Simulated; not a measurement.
# Ti2C: an axial (c/a) deformation path, part 2 of 2

Aim: for Ti2C, relax the cell and follow an axial (c/a) deformation at fixed volume.

DFT r2SCAN, scalar-relativistic, plane waves, PAW. Earlier steps stand in the parts before.

## Step 5: Changing settings: xc_grid 3, hubbard.sites [{species: Ti, l: d, u_eff: 2.0}], hubbard.double_counting amf

input.yaml reads:

```yaml
crystal:
  lattice:
    - [1.5389798837, 0.8885304501, 4.8208564604]
    - [-1.5389798837, 0.8885304501, 4.8208564604]
    - [0.0, -1.7770609002, 4.8208564604]
  atoms:
    - { symbol: Ti, position: [0.2452135239, 0.2452135239, 0.2452135239] }
    - { symbol: Ti, position: [0.7547864761, 0.7547864761, 0.7547864761] }
    - { symbol: C, position: [0.5, 0.5, 0.5] }
basis:
  ecutwfc: 500
  xc_grid: 3
kpoints:
  mp_grid: { grid: [24, 24, 24] }
hamiltonian:
  xc: r2scan
  hubbard: { sites: [{ species: Ti, l: d, u_eff: 2.0 }], double_counting: amf }
scf:
  occupations: { method: gaussian, width: 0.15 }
output:
  forces: true
  eigenvalues: true
  stress: true
```

Run with:

```
$ dft run input.yaml --threads 1 --pin off --max-ram 2560MiB --backend cpu --events-out ev --progress --plain --runs-dir out
```

What it wrote (excerpt; [...] marks lines left out):

```text
Warning: RAYON_NUM_THREADS=1 ignored (pool sized by the plan → 1); use --threads N
[...]
Ti: projections on atomic orbitals take those of the free atom [Ne] 3s2 3p6 3d2 4s2, of charge +0.00 (hamiltonian.pseudopotentials.projection_atoms); the dataset's partial waves leave at most 4.1e-7 of an orbital's norm unspanned inside its sphere
C: projections on atomic orbitals take those of the free atom [He] 2s2 2p2, of charge +0.00 (hamiltonian.pseudopotentials.projection_atoms); the dataset's partial waves leave at most 3.7e-9 of an orbital's norm unspanned inside its sphere
[...]
Pseudopotentials: kind: paw
Pseudopotential: Ti, paw, valence charge 12, recommended cutoff 500 eV (meta_gga), Ti.paw
Pseudopotential: C, paw, valence charge 4, recommended cutoff 500 eV (meta_gga), C.paw
Functional definition: r2SCAN
[...]
Crystal: 3 atoms, lattice volume = 39.553 Å³
[...]
SCF converged after 8 iterations
Free energy (F): -5262.669483 eV
[...]
E sigma→0 (E₀):  -5262.658864 eV
Entropy (-TS):   -0.021237 eV (-7.079 meV/atom)
Fermi energy:    13.433888 eV
[...]
DFT+U double counting: amf (around mean field; hamiltonian.hubbard.double_counting)
--- Forces (eV/Å), atoms counted from 1 ---
  atom   1  Ti     0.00000000     0.00000000     0.02048658
  atom   2  Ti     0.00000000    -0.00000000    -0.02048658
  atom   3  C      0.00000000    -0.00000000    -0.00000000
[...]
--- Stress (GPa, compression-positive) ---
       -0.115255       0.000000       0.000000
       -0.000000      -0.115255       0.000000
        0.000000       0.000000       0.286282
  P = ⅓ Tr σ = 0.0186 GPa (0.186 kbar)
--- Band table (eV; the first three rows and the last of 1313) ---
  k-point 0: bands = ["-45.7934", "-45.6877", "-21.3304", "-20.7858", "-20.7858", "-20.7466", "-20.7097", "-20.7097", "1.1064", "8.2870", "10.5802", "10.5802", "10.9746", "13.9729", "13.9729", "14.6501", "15.3404", "15.3404"]
[...]
Occupation matrices written to <dir>
```

It took 2.6 min on 1 thread of Intel Xeon Platinum 8375C at 2.90GHz (Ice Lake), shared host; peak memory 2.2 GiB.

| run | ending | energy change | pressure (GPa) | gap (eV) | force (eV/Å) | cycles | time |
| --- | --- | --- | --- | --- | --- | --- | --- |
| step 4 | converged | 0 | 0.1 | 0.00 | 0.00 | 7 | 73 s |
| variant | converged | -6.8 meV/atom (U changed: no physical gain or loss) | 0.0 | 0.00 | 0.02 | 8 | 2.6 min |

Changing the numerical grids and Hubbard U moves the energy by -6.8 meV/atom. The U term adds an energy of its own, so the shift says nothing about which run is better. Cost: 8 SCF cycles against 7, 2.6 min against 73 s.

## Step 6: Next: an axial (c/a) deformation path

At fixed volume and fractional coordinates, lengths along (0.000, 0.000, 1.000) are scaled against those across it; ρ is that ratio over its starting value.

## Step 7: At ρ = 0.850

input.yaml reads:

```yaml
crystal:
  lattice:
    - [1.6246505723, 0.9379924453, 4.3258370021]
    - [-1.6246505723, 0.9379924453, 4.3258370021]
    - [0.0, -1.8759848905, 4.3258370021]
  atoms:
    - { symbol: Ti, position: [0.2452135239, 0.2452135239, 0.2452135239] }
    - { symbol: Ti, position: [0.7547864761, 0.7547864761, 0.7547864761] }
    - { symbol: C, position: [0.5, 0.5, 0.5] }
basis:
  ecutwfc: 500
kpoints:
  mp_grid: { grid: [24, 24, 24] }
hamiltonian:
  xc: r2scan
scf:
  occupations: { method: gaussian, width: 0.15 }
output:
  forces: true
  stress: true
  eigenvalues: true
```

Run with:

```
$ dft run input.yaml --threads 1 --pin off --max-ram 2560MiB --backend cpu --events-out ev --progress --plain --runs-dir out
```

What it wrote (excerpt; [...] marks lines left out):

```text
Warning: RAYON_NUM_THREADS=1 ignored (pool sized by the plan → 1); use --threads N
[...]
Pseudopotentials: kind: paw
Pseudopotential: Ti, paw, valence charge 12, recommended cutoff 500 eV (meta_gga), Ti.paw
Pseudopotential: C, paw, valence charge 4, recommended cutoff 500 eV (meta_gga), C.paw
Functional definition: r2SCAN
[...]
Crystal: 3 atoms, lattice volume = 39.553 Å³
Basis set: ecut = 500 eV, 993 PW (Γ), FFT grids on a1−a3, a2−a3, a3, exchange–correlation on 96×96×144 points (64 copies of the dense FFT grid, shifted against one another)
Bands: 18, of which v1, the nominal top of the filled ones, is band 14 counted from 1 (13 counted from 0)
Symmetry: 12 space group operations
Space group: R-3m (ITA 166), of the structure as read, at distance tolerance 3.4e-5 Å
k-points: 1313 of 13824
[...]
SCF converged after 7 iterations
Free energy (F): -5262.217920 eV
[...]
E sigma→0 (E₀):  -5262.207905 eV
Entropy (-TS):   -0.020031 eV (-6.677 meV/atom)
Fermi energy:    13.288522 eV
[...]
--- Forces (eV/Å), atoms counted from 1 ---
  atom   1  Ti    -0.00000000     0.00000000     0.76650205
  atom   2  Ti     0.00000000    -0.00000000    -0.76650205
  atom   3  C     -0.00000000     0.00000000     0.00000000
[...]
--- Stress (GPa, compression-positive) ---
       -9.975612       0.000000       0.000000
        0.000000      -9.975612       0.000000
        0.000000       0.000000      17.880320
  P = ⅓ Tr σ = -0.6903 GPa (-6.903 kbar)
--- Band table (eV; the first three rows and the last of 1313) ---
  k-point 0: bands = ["-45.7904", "-45.6238", "-21.3308", "-20.8862", "-20.8862", "-20.7251", "-20.7251", "-20.6260", "1.2386", "8.4644", "9.9810", "9.9810", "11.9422", "13.2482", "13.2482", "15.7001", "15.7630", "15.7630"]
[...]
```

It took 1.8 min on 1 thread of Intel Xeon Platinum 8375C at 2.90GHz (Ice Lake), shared host; peak memory 1.3 GiB.

## Step 8: Point ρ = 1.200

Changes to input.yaml since step 7:

```diff
@@ -2,5 +2,5 @@
   lattice:
-    - [1.6246505723, 0.9379924453, 4.3258370021]
-    - [-1.6246505723, 0.9379924453, 4.3258370021]
-    - [0.0, -1.8759848905, 4.3258370021]
+    - [1.4482355183, 0.8361391663, 5.4439195432]
+    - [-1.4482355183, 0.8361391663, 5.4439195432]
+    - [0.0, -1.6722783326, 5.4439195432]
   atoms:
@@ -21 +21,5 @@
   eigenvalues: true
+  write_density: true
+  write_potential: true
+  elf: true
+  volumetric_format: npy
```

Run with:

```
$ dft run input.yaml --threads 1 --pin off --max-ram 2560MiB --backend cpu --events-out ev --progress --plain --runs-dir out
```

What it wrote:

```text
Warning: RAYON_NUM_THREADS=1 ignored (pool sized by the plan → 1); use --threads N
basis.fft_grid_basis auto: the FFT boxes are laid along the combinations [[1, -1, 0], [0, 1, 0], [0, -1, 1]] of the cell's own vectors, 2.896, 5.695 and 2.896 Å long. The dense box has 24×45×24 points. Along the cell's own vectors, as sized, it would have 45×45×45, 3.52 times as many. Of the 12 symmetry operations that the crystal satisfies within crystal.symmetry.tolerance (time reversal apart; of a slab, those that keep its plane) the dense box along the cell's own vectors carries 12, and the one as laid loses 8 of those. basis.fft_grid_basis: typed keeps the cell's own vectors: state it where this run's energies or levels are differenced outside the engine with another run's, or held beside a run that keeps those vectors. Those combinations have planes normal to reciprocal vector 3, as the cell's own vectors have. Each planar average written beside output.write_density, output.write_potential has a row for each plane of the box: 24. The volumetric files lie along those combinations, not along the cell's own vectors: a cube or XSF file states them, and fields.json those of NumPy files.
Engine: dft, x86_64-unknown-linux-gnu
Pseudopotentials: kind: paw
Pseudopotential: Ti, paw, valence charge 12, recommended cutoff 500 eV (meta_gga), Ti.paw
Pseudopotential: C, paw, valence charge 4, recommended cutoff 500 eV (meta_gga), C.paw
Functional definition: r2SCAN
  parameter k0 = 0.174
  parameter k1 = 0.065
  parameter a1 = 4.9479
  exchange = r2scan_x(k0 = k0, k1 = k1, a1 = a1)
  correlation = r2scan_c
Crystal: 3 atoms, lattice volume = 39.553 Å³
Basis set: ecut = 500 eV, 997 PW (Γ), FFT grids on a1−a2, a2, −a2+a3, exchange–correlation on 96×180×96 points (64 copies of the dense FFT grid, shifted against one another)
Bands: 18, of which v1, the nominal top of the filled ones, is band 14 counted from 1 (13 counted from 0)
Symmetry: 12 space group operations
Space group: R-3m (ITA 166), of the structure as read, at distance tolerance 3.4e-5 Å
k-points: 1313 of 13824
Non-local potential: Ti, projectors of the file, l = 0: 3, l = 1: 2, l = 2: 3, l = 3: 1
Non-local potential: C, projectors of the file, l = 0: 2, l = 1: 2, l = 2: 1
PAW form: soft (Blöchl's): semilocal exchange-correlation on the pseudo side does not see the compensation charge
PAW frozen core: Ti, regenerated for the run's functional (the file was generated under x = pbe(κ = 0.804, μ = 0.2195149727645171), c = pbe(β = 0.06672455060314922))
PAW frozen core: C, regenerated for the run's functional (the file was generated under x = pbe(κ = 0.804, μ = 0.2195149727645171), c = pbe(β = 0.06672455060314922))
PAW one-centre angular grid: Ti, 590 points (default); XC on 160 Gauss nodes
PAW one-centre angular grid: C, 302 points (default); XC on 239 of its mesh's 2573 points in the sphere
Initial density: superposition of atomic densities (neutral atoms: chi_scale 0, normalization atom), corrected by the library's trained network
Initial wavefunctions: pseudopotential atomic-orbital guess
Functional: x = r2scan, c = r2scan; τ floored in thin density (d = 2e-4 eV/Å³)
SCF iter   1: F=—  HF=-5261.949408 eV  |F-HF|=—  |Δ(HF+E_count)|=         —  Δρ=1.68e-2  dr2=1.43e-1  dr2_τ=1.78e-1  ethr=1.77e-3  ⟨swp⟩=4.4  Hψ=101450  notcnv=0
preconditioner: auto → Kerker (q_TF=auto, 2.576 Å⁻¹)  [metal: Δε(μ)=0.002 eV  Ē_g=5.903 eV  σ=0.150 eV  W_gap=0.01  n_scr=10 (ndim 8)  ℏωp=20.5 eV  f_vac=0.000  D(μ)=1.28/eV (n_scr^D=4)]
SCF iter   2: F=—  HF=-5262.003025 eV  |F-HF|=—  |Δ(HF+E_count)|=   5.36e-2  Δρ=5.29e-3  dr2=1.17e-2  dr2_τ=2.21e-3  ethr=5.11e-4  ⟨swp⟩=2.0  Hψ=47283  notcnv=0
SCF iter   3: F=—  HF=-5262.004382 eV  |F-HF|=—  |Δ(HF+E_count)|=   1.36e-3  Δρ=3.00e-3  dr2=2.84e-3  dr2_τ=1.62e-4  ethr=4.17e-5  ⟨swp⟩=2.0  Hψ=27990  notcnv=0
SCF iter   4: F=—  HF=-5262.005331 eV  |F-HF|=—  |Δ(HF+E_count)|=   9.49e-4  Δρ=6.84e-4  dr2=3.46e-4  dr2_τ=2.18e-5  ethr=1.02e-5  ⟨swp⟩=2.0  Hψ=31222  notcnv=0
SCF iter   5: F=—  HF=-5262.005346 eV  |F-HF|=—  |Δ(HF+E_count)|=   1.53e-5  Δρ=2.05e-4  dr2=1.19e-5  dr2_τ=8.52e-7  ethr=1.24e-6  ⟨swp⟩=2.0  Hψ=31208  notcnv=0
SCF iter   6: F=—  HF=-5262.005357 eV  |F-HF|=—  |Δ(HF+E_count)|=   1.13e-5  Δρ=7.34e-5  dr2=2.80e-6  dr2_τ=1.15e-7  ethr=4.26e-8  ⟨swp⟩=2.7  Hψ=40333  notcnv=0
SCF iter   7: F=—  HF=-5262.005358 eV  |F-HF|=—  |Δ(HF+E_count)|=   5.43e-7  Δρ=1.69e-5  dr2=1.56e-7  dr2_τ=2.91e-9  ethr=9.99e-9  ⟨swp⟩=2.0  Hψ=31343  notcnv=0
SCF iter   8: F=-5262.005358 eV  HF=-5262.005358 eV  |F-HF|=1.32e-9  |Δ(HF+E_count)|=   1.22e-8  Δρ=4.88e-6  dr2=9.70e-9  dr2_τ=4.89e-10  ethr=3.57e-10  ⟨swp⟩=7.6  Hψ=133060  notcnv=0
the search or the solves at the SCF's close seem to have found levels that the self-consistency loop had missed (the run counts 1). By its estimate they hold under 1e-12 electrons; where the run keeps them, the occupations were computed again with them
SCF 1 converged in 8 iterations: F = -5262.005358 eV  dr2 = 9.70e-9
SCF converged after 8 iterations
Free energy (F): -5262.005358 eV
Harris-Foulkes:  -5262.005358 eV  (|F-HF|=1.32e-9)
Internal energy: -5261.990104 eV  (E = F + TS)
E sigma→0 (E₀):  -5261.997731 eV
Entropy (-TS):   -0.015254 eV (-5.085 meV/atom)
Fermi energy:    13.429001 eV
--- Per-component energies (eV) ---
  E_band       = -320.473766
  E_kinetic    = 637.122763
  E_local      = -1825.053833  (includes V_loc(G=0)·N_el)
  E_nonlocal   = 39.166605
  E_hartree    = 752.901111
  E_xc         = -235.197067
  E_vxc        = -333.797031  (∫ρ·V_xc dr)
  E_paw        = -2213.384960  (= ΣΔE_a)
  E_vpaw       = -365.507176  (= ΣTr[D̂ρ^β])
  E_aug_tail   = 0.000191  (compensation charges beyond the density's cutoff)
  E_vtau       = 21.791411  (kinetic-family band-sum trace: ∫τ·v_τ [+ j·A + Jᵃ·Aᵃ] dr)
  E_ewald      = -2417.013225
  E_core_change = -0.531688  (= ΣΔE_core)
  E_smearing   = -0.015254  (= −TS)
  E_closure    = -0.000000  (closes the sum)
  Σ components = -5262.005358   (vs F -5262.005358, Δ=0.00e0)
--- Forces (eV/Å), atoms counted from 1 ---
  atom   1  Ti    -0.00000000     0.00000000    -1.11315215
  atom   2  Ti     0.00000000    -0.00000000     1.11315215
  atom   3  C      0.00000000     0.00000000    -0.00000000
  max |Σ_I F_I| component: 9.37e-30 eV/Å
--- Stress (GPa, compression-positive) ---
       16.893319       0.000000      -0.000000
        0.000000      16.893319       0.000000
        0.000000       0.000000     -27.150884
  P = ⅓ Tr σ = 2.2119 GPa (22.119 kbar)
--- Band table (eV; the first three rows and the last of 1313) ---
  k-point 0: bands = ["-45.7382", "-45.6867", "-21.1835", "-20.7817", "-20.6186", "-20.6186", "-20.5933", "-20.5933", "0.9322", "8.0174", "10.1128", "11.6534", "11.6534", "13.3534", "14.4453", "14.4453", "15.5797", "15.5797"]
  k-point 1: bands = ["-45.7364", "-45.6854", "-21.1802", "-20.7816", "-20.6289", "-20.6211", "-20.6035", "-20.5954", "0.9614", "8.0571", "10.1043", "11.6173", "11.6583", "13.3873", "14.3877", "14.4788", "15.4589", "15.5581"]
  k-point 2: bands = ["-45.7312", "-45.6814", "-21.1706", "-20.7814", "-20.6592", "-20.6332", "-20.6284", "-20.6014", "1.0471", "8.1732", "10.0766", "11.5164", "11.6701", "13.4790", "14.2296", "14.5776", "15.1824", "15.5112"]
  k-point 1312: bands = ["-45.7265", "-45.6985", "-21.0808", "-20.8888", "-20.6114", "-20.6114", "-20.6005", "-20.6005", "1.0755", "7.1791", "11.5674", "11.7261", "11.7261", "12.5227", "14.4312", "14.4312", "15.7229", "15.7229"]
```

Run time: 2 min. Hardware: 1 thread of Intel Xeon Platinum 8375C at 2.90GHz (Ice Lake), shared host; peak memory 1.3 GiB.

Axes a, b and c in the maps are those of this run's conventional cell (a, b, c = 2.896, 2.896, 16.332 Å).

Density in a lattice plane of the grid's cell (edges 2.90 and 16.33 Å, at 0.333 of the third edge), which holds Ti and C.

Ten even steps from '0' (0.12 e/Å³) to '9' (9.10 e/Å³):
```
000000
000000
000111
000010
000000
000000
000000
000383
000262
000000
000000
000000
000000
000000
000000
000000
000000
000595
000131
000000
```
Columns run along the first of these edges and rows up along the second, over one cell in 6 and 20 even steps from the bottom left corner. Atoms in the plane (fractional): Ti at (0.67, 0.58), Ti at (0.67, 0.09), C at (0.67, 0.83).

ELF in the same plane.

Ten even steps from ' ' (0.08) to '@' (0.77):
```
      --++--
  ::..==%%==
##..##@@--@@
==  ==@@%%@@
..--..::**::
..  ..==**==
==**==      
  ....%%++##
..**..**##**
%%@@%%::  --
..::....::::
  ::....==..
==::==%%@@%%
..  ..++%%++
..--....--..
======--::--
##@@##      
  --..##..##
  --  ++##++
++**++--::--
```
Columns run along the first of these edges and rows up along the second, over one cell in 6 and 20 even steps from the bottom left corner. Atoms in the plane (fractional): Ti at (0.67, 0.58), Ti at (0.67, 0.09), C at (0.67, 0.83).

Both are smooth fields of the valence electrons: close to the nuclei they are not physical.

Maxima of ELF outside the ion cores: 0.81 between the atoms, 2.2 Å from Ti; 0.80 in the shell around C, 0.7 Å from C.

## Step 9: At ρ = 0.920

Changes to input.yaml since step 8:

```diff
@@ -2,5 +2,5 @@
   lattice:
-    - [1.4482355183, 0.8361391663, 5.4439195432]
-    - [-1.4482355183, 0.8361391663, 5.4439195432]
-    - [0.0, -1.6722783326, 5.4439195432]
+    - [1.582354066, 0.9135725459, 4.5601880507]
+    - [-1.582354066, 0.9135725459, 4.5601880507]
+    - [0.0, -1.8271450919, 4.5601880507]
   atoms:
@@ -21,5 +21 @@
   eigenvalues: true
-  write_density: true
-  write_potential: true
-  elf: true
-  volumetric_format: npy
```

Run with:

```
$ dft run input.yaml --threads 1 --pin off --max-ram 2560MiB --backend cpu --events-out ev --progress --plain --runs-dir out
```

What it wrote (excerpt; [...] marks lines left out):

```text
Warning: RAYON_NUM_THREADS=1 ignored (pool sized by the plan → 1); use --threads N
[...]
Pseudopotentials: kind: paw
Pseudopotential: Ti, paw, valence charge 12, recommended cutoff 500 eV (meta_gga), Ti.paw
Pseudopotential: C, paw, valence charge 4, recommended cutoff 500 eV (meta_gga), C.paw
Functional definition: r2SCAN
[...]
Crystal: 3 atoms, lattice volume = 39.553 Å³
Basis set: ecut = 500 eV, 989 PW (Γ), FFT grids on a1−a3, a2−a3, a3, exchange–correlation on 96×96×144 points (64 copies of the dense FFT grid, shifted against one another)
Bands: 18, of which v1, the nominal top of the filled ones, is band 14 counted from 1 (13 counted from 0)
Symmetry: 12 space group operations
Space group: R-3m (ITA 166), of the structure as read, at distance tolerance 3.4e-5 Å
k-points: 1313 of 13824
[...]
SCF iter   7: F=-5262.523706 eV  HF=-5262.523706 eV  |F-HF|=3.73e-9  |Δ(HF+E_count)|=   2.66e-7  Δρ=8.41e-6  dr2=2.49e-8  dr2_τ=1.02e-9  ethr=3.57e-10  ⟨swp⟩=5.1  Hψ=94806  notcnv=0
[...]
SCF converged after 7 iterations
Free energy (F): -5262.523706 eV
[...]
E sigma→0 (E₀):  -5262.513766 eV
Entropy (-TS):   -0.019881 eV (-6.627 meV/atom)
Fermi energy:    13.335595 eV
[...]
--- Forces (eV/Å), atoms counted from 1 ---
  atom   1  Ti    -0.00000000    -0.00000000     0.43671310
  atom   2  Ti     0.00000000     0.00000000    -0.43671310
  atom   3  C     -0.00000000     0.00000000    -0.00000000
[...]
--- Stress (GPa, compression-positive) ---
       -6.181670       0.000000       0.000000
        0.000000      -6.181670      -0.000000
        0.000000      -0.000000      11.367351
  P = ⅓ Tr σ = -0.3320 GPa (-3.320 kbar)
--- Band table (eV; the first three rows and the last of 1313) ---
  k-point 0: bands = ["-45.8153", "-45.6802", "-21.3543", "-20.8620", "-20.8620", "-20.7475", "-20.7475", "-20.7003", "1.1709", "8.3392", "10.2415", "10.2415", "11.4504", "13.5972", "13.5972", "15.1043", "15.5404", "15.5404"]
[...]
```

Run time: 72 s. Hardware: 1 thread of Intel Xeon Platinum 8375C at 2.90GHz (Ice Lake), shared host; peak memory 1.2 GiB.

## Step 10: The scan collected

Collected from the runs (energy zero: the undisturbed cell):

| ρ | ΔE (meV/atom) | pressure (GPa) | space group |
| --- | --- | --- | --- |
| 0.850 | 143.7 | -0.7 | R-3m |
| 0.920 | 41.8 | -0.3 | R-3m |
| 1.000 | 0.0 | 0.1 | R-3m |
| 1.200 | 214.6 | 2.2 | R-3m |

## Step 11: What came out

This closing draws on all 2 parts.

| quantity | value |
| --- | --- |
| relaxed cell (conventional) | a = 3.078 Å, b = 3.078 Å, c = 14.463 Å, α = 90.00°, β = 90.00°, γ = 120.00° |
| space group (0.01 Å) | R-3m (No. 166) |
| volume | 13.18 Å³/atom |
| formation energy (elements from runs with the same settings, not shown) | -0.74 eV/atom |
| highest point | 214.6 meV/atom at ρ = 1.200 |
| step 5, run with xc_grid 3, hubbard.sites [{species: Ti, l: d, u_eff: 2.0}], hubbard.double_counting amf (against step 4) | -6.8 meV/atom |

**Reading.** Relaxation left the volume within 0.5 % of the start. The undisturbed cell stays the lowest of the sampled points. No further minimum shows among the sampled points.
